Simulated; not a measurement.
# GeCl (quartet): PBE, r2SCAN, PBE0, B3LYP, BHLYP, wB97M-V over vertical spin and charge gaps, cc-pVDZ

How well do these functionals follow the top wave-function level for GeCl (quartet) over vertical spin and charge gaps?

Computed with an electronic-structure code, Gaussian basis. Level: cc-pVDZ, all electrons in the functionals.

Plan: PBE, r2SCAN, PBE0, B3LYP, BHLYP, wB97M-V, at charge 0, quartet; charge 0, doublet; charge 0, sextet; charge 1, triplet; charge 1, quintet (not every functional at every point).

7 further runs of the same task are left out: 2 for a known fault of the program, 2 that didn't finish, 3 set aside as unsound or not needed.

## Step 1: The system

The geometry is a PBE0/def2-TZVP stationary point (not a proven minimum). No spin-orbit coupling is included. The filled d shell of Ge may be among the frozen orbitals whatever the setting's name suggests; the logs give the count.

2 atoms, charge 0, spin multiplicity 4.

Atoms are counted from 1 here; the program's logs count them from 0.

Bond lengths: Ge1–Cl2 2.179 Å.

No dispersion term is added; wB97M-V holds VV10 nonlocal correlation. B3LYP takes the VWN-RPA correlation.

The geometry shown and the zero of energy belong to the point charge 0, quartet. The yardstick, UCCSDTQ, and other wave-function levels (R restricted, U unrestricted, valence and pair active spaces) come from earlier runs.

## Step 2: PBE, charge 0, quartet

in.yaml

```yaml
crystal:
  periodic: [false, false, false]
  atoms:
    - {symbol: Ge, position_ang: [0.000000, 0.000000, 0.000000]}
    - {symbol: Cl, position_ang: [0.000000, 0.000000, 2.178600]}
basis:
  gaussian: {orbitals: cc-pVDZ}
magnetization: {spin_polarized: true, initial_magnetization: 3}
hamiltonian: {xc: {name: PBE}}
output: {orbitals: {seedname: orbitals}}
```

On the command line:

```
dft run in.yaml --threads 1 --pin off --events-out ev --progress --plain --max-ram 4096MiB --backend cpu
```

Output (excerpt; [...] marks lines left out):

```text
Functional definition: PBE
  name "PBE"
  cite "Perdew, Burke & Ernzerhof, Phys. Rev. Lett. 77, 3865 (1996) doi:10.1103/PhysRevLett.77.3865"
  parent pbe
[...]
523 factors; integrals over basis functions are off by at most 8.1e-4 eV
[...]
mean field -69022.93071790 eV, -2536.5459184602 hartree, gradient 2.3e-5 eV, S^2 3.751491; 4 other end points of the search recorded, 0 dependent functions left out
reference -69022.93074513 eV, -2536.5459194605 hartree; 26, 23 occupied and 19, 22 virtual orbitals, 523 factors
Total energy: -69022.93074513 eV, -2536.5459194605 hartree
```

Wall time 1.5 s (1 thread of AMD EPYC 7R13, shared host).

From the report: ⟨S²⟩ of the determinant 3.751 (pure quartet: 3.75).

## Step 3: PBE, charge 0, doublet

Changes to in.yaml since step 2:

```diff
@@ -7,3 +7,3 @@
   gaussian: {orbitals: cc-pVDZ}
-magnetization: {spin_polarized: true, initial_magnetization: 3}
+magnetization: {spin_polarized: true, initial_magnetization: 1}
 hamiltonian: {xc: {name: PBE}}
```

Launched as before.

Output (excerpt; [...] marks lines left out):

```text
Functional definition: PBE
  name "PBE"
  cite "Perdew, Burke & Ernzerhof, Phys. Rev. Lett. 77, 3865 (1996) doi:10.1103/PhysRevLett.77.3865"
  parent pbe
[...]
523 factors; integrals over basis functions are off by at most 8.1e-4 eV
[...]
mean field -69026.48671872 eV, -2536.6765990798 hartree, gradient 4.0e-6 eV, S^2 0.752493; 1 other end points of the search recorded, 0 dependent functions left out
reference -69026.48674388 eV, -2536.6766000046 hartree; 25, 24 occupied and 20, 21 virtual orbitals, 523 factors
Total energy: -69026.48674388 eV, -2536.6766000046 hartree
```

Run time: 1.2 s. Hardware: 1 thread of AMD EPYC 7R13, shared host.

From the report: ⟨S²⟩ of the determinant 0.752 (pure doublet: 0.75).

From charge 0, quartet: -82.0 kcal/mol.

## Step 4: PBE, charge 0, sextet

Changes to in.yaml since step 3:

```diff
@@ -7,3 +7,3 @@
   gaussian: {orbitals: cc-pVDZ}
-magnetization: {spin_polarized: true, initial_magnetization: 1}
+magnetization: {spin_polarized: true, initial_magnetization: 5}
 hamiltonian: {xc: {name: PBE}}
```

Same command.

Output (excerpt; [...] marks lines left out):

```text
Functional definition: PBE
  name "PBE"
  cite "Perdew, Burke & Ernzerhof, Phys. Rev. Lett. 77, 3865 (1996) doi:10.1103/PhysRevLett.77.3865"
  parent pbe
[...]
523 factors; integrals over basis functions are off by at most 8.1e-4 eV
[...]
mean field -69015.54364526 eV, -2536.2744485478 hartree, gradient 1.6e-5 eV, S^2 8.752393; 3 other end points of the search recorded, 0 dependent functions left out
reference -69015.54366986 eV, -2536.2744494518 hartree; 27, 22 occupied and 18, 23 virtual orbitals, 523 factors
Total energy: -69015.54366986 eV, -2536.2744494518 hartree
```

Wall time 1.1 s (1 thread of AMD EPYC 7R13, shared host).

From the report: ⟨S²⟩ of the determinant 8.752 (pure sextet: 8.75).

From charge 0, quartet: +170.4 kcal/mol.

## Step 5: PBE, charge 1, triplet

Changes to in.yaml since step 4:

```diff
@@ -7,3 +7,4 @@
   gaussian: {orbitals: cc-pVDZ}
-magnetization: {spin_polarized: true, initial_magnetization: 5}
+total_charge: 1
+magnetization: {spin_polarized: true, initial_magnetization: 2}
 hamiltonian: {xc: {name: PBE}}
```

The command is unchanged.

Output (excerpt; [...] marks lines left out):

```text
Functional definition: PBE
  name "PBE"
  cite "Perdew, Burke & Ernzerhof, Phys. Rev. Lett. 77, 3865 (1996) doi:10.1103/PhysRevLett.77.3865"
  parent pbe
[...]
523 factors; integrals over basis functions are off by at most 8.1e-4 eV
[...]
mean field -69015.12559025 eV, -2536.2590853095 hartree, gradient 1.1e-6 eV, S^2 2.003409; 11 other end points of the search recorded, 0 dependent functions left out
reference -69015.12561757 eV, -2536.2590863134 hartree; 25, 23 occupied and 20, 22 virtual orbitals, 523 factors
Total energy: -69015.12561757 eV, -2536.2590863134 hartree
```

It took 3.4 s on 1 thread of AMD EPYC 7R13, shared host.

From the report: ⟨S²⟩ of the determinant 2.003 (pure triplet: 2.00).

From charge 0, quartet: +180.0 kcal/mol.

## Step 6: PBE, charge 1, quintet

Changes to in.yaml since step 5:

```diff
@@ -8,3 +8,3 @@
 total_charge: 1
-magnetization: {spin_polarized: true, initial_magnetization: 2}
+magnetization: {spin_polarized: true, initial_magnetization: 4}
 hamiltonian: {xc: {name: PBE}}
```

Same command.

Output (excerpt; [...] marks lines left out):

```text
Functional definition: PBE
  name "PBE"
  cite "Perdew, Burke & Ernzerhof, Phys. Rev. Lett. 77, 3865 (1996) doi:10.1103/PhysRevLett.77.3865"
  parent pbe
[...]
523 factors; integrals over basis functions are off by at most 8.1e-4 eV
[...]
mean field -69010.37871753 eV, -2536.0846409543 hartree, gradient 1.1e-5 eV, S^2 6.002560; 2 other end points of the search recorded, 0 dependent functions left out
reference -69010.37874620 eV, -2536.0846420080 hartree; 26, 22 occupied and 19, 23 virtual orbitals, 523 factors
Total energy: -69010.37874620 eV, -2536.0846420080 hartree
```

Run time: 1.1 s. Hardware: 1 thread of AMD EPYC 7R13, shared host.

From the report: ⟨S²⟩ of the determinant 6.003 (pure quintet: 6.00).

From charge 0, quartet: +289.5 kcal/mol.

## Step 7: r2SCAN, charge 0, quartet

in.yaml

```yaml
crystal:
  periodic: [false, false, false]
  atoms:
    - {symbol: Ge, position_ang: [0.000000, 0.000000, 0.000000]}
    - {symbol: Cl, position_ang: [0.000000, 0.000000, 2.178600]}
basis:
  gaussian: {orbitals: cc-pVDZ}
magnetization: {spin_polarized: true, initial_magnetization: 3}
hamiltonian: {xc: {name: r2SCAN}}
output: {forces: true}
```

The command is unchanged.

Output (excerpt; [...] marks lines left out):

```text
Functional definition: r2SCAN
  name "r2SCAN"
  cite "Furness, Kaplan, Ning, Perdew & Sun, J. Phys. Chem. Lett. 11, 8208 (2020) doi:10.1021/acs.jpclett.0c02405"
  cite "Furness, Kaplan, Ning, Perdew & Sun, J. Phys. Chem. Lett. 11, 9248 (2020) doi:10.1021/acs.jpclett.0c03077"
  parent r2scan
[...]
523 factors; integrals over basis functions are off by at most 8.1e-4 eV
[...]
mean field -69035.60463588 eV, -2537.0116763550 hartree, gradient 5.5e-5 eV, S^2 3.753316; 3 other end points of the search recorded, 0 dependent functions left out
[...]
reference -69035.60464396 eV, -2537.0116766520 hartree; 26, 23 occupied and 19, 22 virtual orbitals, 523 factors
Total energy: -69035.60464396 eV, -2537.0116766520 hartree
Atom 0 at     0.000000     0.000000     0.000000 Å, force     0.000000     0.000000    -0.235078 eV/Å
Atom 1 at     0.000000     0.000000     2.178600 Å, force     0.000000    -0.000000     0.235078 eV/Å
Dipole moment:    -0.000000     0.000000    -0.208787 e Å
```

Run time: 3.9 s. Hardware: 1 thread of AMD EPYC 7R13, shared host.

From the report: ⟨S²⟩ of the determinant 3.753 (pure quartet: 3.75).

## Step 8: r2SCAN, charge 0, doublet

Changes to in.yaml since step 7:

```diff
@@ -7,3 +7,3 @@
   gaussian: {orbitals: cc-pVDZ}
-magnetization: {spin_polarized: true, initial_magnetization: 3}
+magnetization: {spin_polarized: true, initial_magnetization: 1}
 hamiltonian: {xc: {name: r2SCAN}}
```

Launched as before.

Output (excerpt; [...] marks lines left out):

```text
Functional definition: r2SCAN
  name "r2SCAN"
  cite "Furness, Kaplan, Ning, Perdew & Sun, J. Phys. Chem. Lett. 11, 8208 (2020) doi:10.1021/acs.jpclett.0c02405"
  cite "Furness, Kaplan, Ning, Perdew & Sun, J. Phys. Chem. Lett. 11, 9248 (2020) doi:10.1021/acs.jpclett.0c03077"
  parent r2scan
[...]
523 factors; integrals over basis functions are off by at most 8.1e-4 eV
[...]
mean field -69038.91893812 eV, -2537.1334747160 hartree, gradient 6.4e-5 eV, S^2 0.755221; 1 other end points of the search recorded, 0 dependent functions left out
[...]
reference -69038.91894594 eV, -2537.1334750032 hartree; 25, 24 occupied and 20, 21 virtual orbitals, 523 factors
Total energy: -69038.91894594 eV, -2537.1334750032 hartree
Atom 0 at     0.000000     0.000000     0.000000 Å, force    -0.000000    -0.000000    -0.260612 eV/Å
Atom 1 at     0.000000     0.000000     2.178600 Å, force     0.000000    -0.000000     0.260612 eV/Å
Dipole moment:    -0.000000     0.000000    -0.335867 e Å
```

Wall time 3.1 s (1 thread of AMD EPYC 7R13, shared host).

From the report: ⟨S²⟩ of the determinant 0.755 (pure doublet: 0.75).

From charge 0, quartet: -76.4 kcal/mol.

## Step 9: r2SCAN, charge 0, sextet

Changes to in.yaml since step 8:

```diff
@@ -7,3 +7,3 @@
   gaussian: {orbitals: cc-pVDZ}
-magnetization: {spin_polarized: true, initial_magnetization: 1}
+magnetization: {spin_polarized: true, initial_magnetization: 5}
 hamiltonian: {xc: {name: r2SCAN}}
```

Same command.

Output (excerpt; [...] marks lines left out):

```text
Functional definition: r2SCAN
  name "r2SCAN"
  cite "Furness, Kaplan, Ning, Perdew & Sun, J. Phys. Chem. Lett. 11, 8208 (2020) doi:10.1021/acs.jpclett.0c02405"
  cite "Furness, Kaplan, Ning, Perdew & Sun, J. Phys. Chem. Lett. 11, 9248 (2020) doi:10.1021/acs.jpclett.0c03077"
  parent r2scan
[...]
523 factors; integrals over basis functions are off by at most 8.1e-4 eV
[...]
mean field -69028.40946133 eV, -2536.7472585673 hartree, gradient 4.6e-5 eV, S^2 8.755638; 1 other end points of the search recorded, 0 dependent functions left out
[...]
reference -69028.40946947 eV, -2536.7472588664 hartree; 27, 22 occupied and 18, 23 virtual orbitals, 523 factors
Total energy: -69028.40946947 eV, -2536.7472588664 hartree
Atom 0 at     0.000000     0.000000     0.000000 Å, force    -0.000000    -0.000000    -7.090044 eV/Å
Atom 1 at     0.000000     0.000000     2.178600 Å, force     0.000000     0.000000     7.090044 eV/Å
Dipole moment:    -0.000000     0.000000     0.783920 e Å
```

It took 3 s on 1 thread of AMD EPYC 7R13, shared host.

From the report: ⟨S²⟩ of the determinant 8.756 (pure sextet: 8.75).

From charge 0, quartet: +165.9 kcal/mol.

## Step 10: r2SCAN, charge 1, triplet

Changes to in.yaml since step 9:

```diff
@@ -7,3 +7,4 @@
   gaussian: {orbitals: cc-pVDZ}
-magnetization: {spin_polarized: true, initial_magnetization: 5}
+total_charge: 1
+magnetization: {spin_polarized: true, initial_magnetization: 2}
 hamiltonian: {xc: {name: r2SCAN}}
```

Same command.

Output (excerpt; [...] marks lines left out):

```text
Functional definition: r2SCAN
  name "r2SCAN"
  cite "Furness, Kaplan, Ning, Perdew & Sun, J. Phys. Chem. Lett. 11, 8208 (2020) doi:10.1021/acs.jpclett.0c02405"
  cite "Furness, Kaplan, Ning, Perdew & Sun, J. Phys. Chem. Lett. 11, 9248 (2020) doi:10.1021/acs.jpclett.0c03077"
  parent r2scan
[...]
523 factors; integrals over basis functions are off by at most 8.1e-4 eV
[...]
mean field -69027.46650214 eV, -2536.7126054565 hartree, gradient 5.6e-6 eV, S^2 2.007023; 11 other end points of the search recorded, 0 dependent functions left out
[...]
reference -69027.46651084 eV, -2536.7126057761 hartree; 25, 23 occupied and 20, 22 virtual orbitals, 523 factors
Total energy: -69027.46651084 eV, -2536.7126057761 hartree
Atom 0 at     0.000000     0.000000     0.000000 Å, force    -0.000000    -0.000000     0.497649 eV/Å
Atom 1 at     0.000000     0.000000     2.178600 Å, force     0.000000    -0.000000    -0.497649 eV/Å
Dipole moment:    -0.000000     0.000000    -0.426667 e Å
```

Wall time 9 s (1 thread of AMD EPYC 7R13, shared host).

From the report: ⟨S²⟩ of the determinant 2.007 (pure triplet: 2.00).

From charge 0, quartet: +187.7 kcal/mol.

## Step 11: r2SCAN, charge 1, quintet

Changes to in.yaml since step 10:

```diff
@@ -8,4 +8,3 @@
 total_charge: 1
-magnetization: {spin_polarized: true, initial_magnetization: 2}
+magnetization: {spin_polarized: true, initial_magnetization: 4}
 hamiltonian: {xc: {name: r2SCAN}}
-output: {forces: true}
```

Same command.

Output (excerpt; [...] marks lines left out):

```text
Functional definition: r2SCAN
  name "r2SCAN"
  cite "Furness, Kaplan, Ning, Perdew & Sun, J. Phys. Chem. Lett. 11, 8208 (2020) doi:10.1021/acs.jpclett.0c02405"
  cite "Furness, Kaplan, Ning, Perdew & Sun, J. Phys. Chem. Lett. 11, 9248 (2020) doi:10.1021/acs.jpclett.0c03077"
  parent r2scan
[...]
523 factors; integrals over basis functions are off by at most 8.1e-4 eV
[...]
mean field -69023.12398714 eV, -2536.5530209735 hartree, gradient 5.1e-5 eV, S^2 6.005789; 1 other end points of the search recorded, 0 dependent functions left out
reference -69023.12399566 eV, -2536.5530212867 hartree; 26, 22 occupied and 19, 23 virtual orbitals, 523 factors
Total energy: -69023.12399566 eV, -2536.5530212867 hartree
```

Wall time 2.6 s (1 thread of AMD EPYC 7R13, shared host).

From the report: ⟨S²⟩ of the determinant 6.006 (pure quintet: 6.00).

From charge 0, quartet: +287.8 kcal/mol.

## Step 12: PBE0, charge 0, quartet

in.yaml

```yaml
crystal:
  periodic: [false, false, false]
  atoms:
    - {symbol: Ge, position_ang: [0.000000, 0.000000, 0.000000]}
    - {symbol: Cl, position_ang: [0.000000, 0.000000, 2.178600]}
basis:
  gaussian: {orbitals: cc-pVDZ}
magnetization: {spin_polarized: true, initial_magnetization: 3}
hamiltonian: {xc: {name: PBE0}}
output: {forces: true, orbitals: {seedname: orbitals}}
```

The command is unchanged.

Output (excerpt; [...] marks lines left out):

```text
Functional definition: PBE0
  name "PBE0"
  cite "Adamo & Barone, J. Chem. Phys. 110, 6158 (1999) doi:10.1063/1.478522"
  cite "Perdew, Burke & Ernzerhof, Phys. Rev. Lett. 77, 3865 (1996) doi:10.1103/PhysRevLett.77.3865"
  parent pbe
[...]
523 factors; integrals over basis functions are off by at most 8.1e-4 eV
[...]
mean field -69025.46838347 eV, -2536.6391759496 hartree, gradient 4.8e-5 eV, S^2 3.753239; 1 other end points of the search recorded, 0 dependent functions left out
[...]
reference -69025.46840402 eV, -2536.6391767047 hartree; 26, 23 occupied and 19, 22 virtual orbitals, 523 factors
Total energy: -69025.46840402 eV, -2536.6391767047 hartree
Atom 0 at     0.000000     0.000000     0.000000 Å, force    -0.000000    -0.000000    -0.377418 eV/Å
Atom 1 at     0.000000     0.000000     2.178600 Å, force     0.000000    -0.000000     0.377418 eV/Å
Dipole moment:    -0.000000     0.000000    -0.187042 e Å
```

Run time: 1.6 s. Hardware: 1 thread of AMD EPYC 7R13, shared host.

From the report: ⟨S²⟩ of the determinant 3.753 (pure quartet: 3.75).

## Step 13: PBE0, charge 0, doublet

Changes to in.yaml since step 12:

```diff
@@ -7,3 +7,3 @@
   gaussian: {orbitals: cc-pVDZ}
-magnetization: {spin_polarized: true, initial_magnetization: 3}
+magnetization: {spin_polarized: true, initial_magnetization: 1}
 hamiltonian: {xc: {name: PBE0}}
```

Launched as before.

Output (excerpt; [...] marks lines left out):

```text
Functional definition: PBE0
  name "PBE0"
  cite "Adamo & Barone, J. Chem. Phys. 110, 6158 (1999) doi:10.1063/1.478522"
  cite "Perdew, Burke & Ernzerhof, Phys. Rev. Lett. 77, 3865 (1996) doi:10.1103/PhysRevLett.77.3865"
  parent pbe
[...]
523 factors; integrals over basis functions are off by at most 8.1e-4 eV
[...]
mean field -69028.88888608 eV, -2536.7648771021 hartree, gradient 3.7e-5 eV, S^2 0.753667; 0 other end points of the search recorded, 0 dependent functions left out
[...]
reference -69028.88890496 eV, -2536.7648777957 hartree; 25, 24 occupied and 20, 21 virtual orbitals, 523 factors
Total energy: -69028.88890496 eV, -2536.7648777957 hartree
Atom 0 at     0.000000     0.000000     0.000000 Å, force     0.000000     0.000000    -0.237021 eV/Å
Atom 1 at     0.000000     0.000000     2.178600 Å, force    -0.000000    -0.000000     0.237021 eV/Å
Dipole moment:    -0.000000     0.000000    -0.365416 e Å
```

Wall time 1.4 s (1 thread of AMD EPYC 7R13, shared host).

From the report: ⟨S²⟩ of the determinant 0.754 (pure doublet: 0.75).

From charge 0, quartet: -78.9 kcal/mol.

## Step 14: PBE0, charge 0, sextet

Changes to in.yaml since step 13:

```diff
@@ -7,3 +7,3 @@
   gaussian: {orbitals: cc-pVDZ}
-magnetization: {spin_polarized: true, initial_magnetization: 1}
+magnetization: {spin_polarized: true, initial_magnetization: 5}
 hamiltonian: {xc: {name: PBE0}}
```

Launched as before.

Output (excerpt; [...] marks lines left out):

```text
Functional definition: PBE0
  name "PBE0"
  cite "Adamo & Barone, J. Chem. Phys. 110, 6158 (1999) doi:10.1063/1.478522"
  cite "Perdew, Burke & Ernzerhof, Phys. Rev. Lett. 77, 3865 (1996) doi:10.1103/PhysRevLett.77.3865"
  parent pbe
[...]
523 factors; integrals over basis functions are off by at most 8.1e-4 eV
[...]
mean field -69018.23919329 eV, -2536.3735081105 hartree, gradient 3.3e-5 eV, S^2 8.753535; 0 other end points of the search recorded, 0 dependent functions left out
[...]
reference -69018.23921187 eV, -2536.3735087934 hartree; 27, 22 occupied and 18, 23 virtual orbitals, 523 factors
Total energy: -69018.23921187 eV, -2536.3735087934 hartree
Atom 0 at     0.000000     0.000000     0.000000 Å, force    -0.000000     0.000000    -6.920194 eV/Å
Atom 1 at     0.000000     0.000000     2.178600 Å, force     0.000000     0.000000     6.920194 eV/Å
Dipole moment:    -0.000000     0.000000     0.798444 e Å
```

It took 1.4 s on 1 thread of AMD EPYC 7R13, shared host.

From the report: ⟨S²⟩ of the determinant 8.754 (pure sextet: 8.75).

From charge 0, quartet: +166.7 kcal/mol.

(Continued in part 2 of 3.)
